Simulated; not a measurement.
InCu under changes of volume

One of the cells (18.641 Å³/atom); the others are scaled copies at fixed shape and fractional positions:

```
CELL_PARAMETERS angstrom
4.17664 0.00000 0.00000
-2.08832 3.61707 0.00000
0.00000 0.00000 4.93565
ATOMIC_POSITIONS crystal
In 0.66667 0.33333 0.75000
In 0.33333 0.66667 0.25000
Cu 0.00000 0.00000 0.00000
Cu 0.00000 0.00000 0.50000
```

The cell comes from a database or a generator and needn't be the stable form of this composition.

- Program: an electronic-structure code
- Functional: PBEsol
- Potentials or basis: built-in PAW
- Cutoff: 420 eV (not typed: the program's choice for these potentials)
- k mesh: 7 × 7 × 6
- Occupations: fermi-dirac, width 0.05 eV
- Spin: no spin polarisation

```tsv
volume (Å³/atom)	energy over the lowest point (meV/atom)	pressure (GPa)
17.523	7.53	3.7
17.895	1.45	1.6
18.268	0.00	-0.2
18.641	2.60	-1.9
19.014	8.77	-3.3
19.387	18.07	-4.6
19.759	?	?
```

Question: What does the run at 19.759 Å³/atom give?

Answer: Energy over the lowest point 30.13 meV/atom; pressure -5.7 GPa.

Worked out: A Birch-Murnaghan fit of order 3 (a polynomial in V^(-2/3)) to the other rows has its minimum at 18.21 Å³/atom with B0 = V·E''(V) = 87 GPa and B' = 5.4 at fixed shape and positions, which overstates the stiffness. It gives 30.06 meV/atom at 19.759 Å³/atom, against the run's 30.13, and -dE/dV = -5.7 GPa, against -5.7.

Energies are extrapolated to zero smearing.

Caveats: the PAW data sets come from PBE, with cores solved anew for the run's functional, which leaves a small shift of forces and pressure.

Time and hardware: 7 timed runs behind this (PBEsol single point; inputs of 4 atoms) needed 3.5 to 4.7 s of wall time each (median 3.6 s), on one thread of Intel Xeon at 2.3 GHz. Launch command: `dft run input.yaml --threads 1 --pin off --max-ram 3584MiB --backend cpu --events-out ev --progress --plain --runs-dir out`. The hosts were shared with other jobs. The program was a development build.
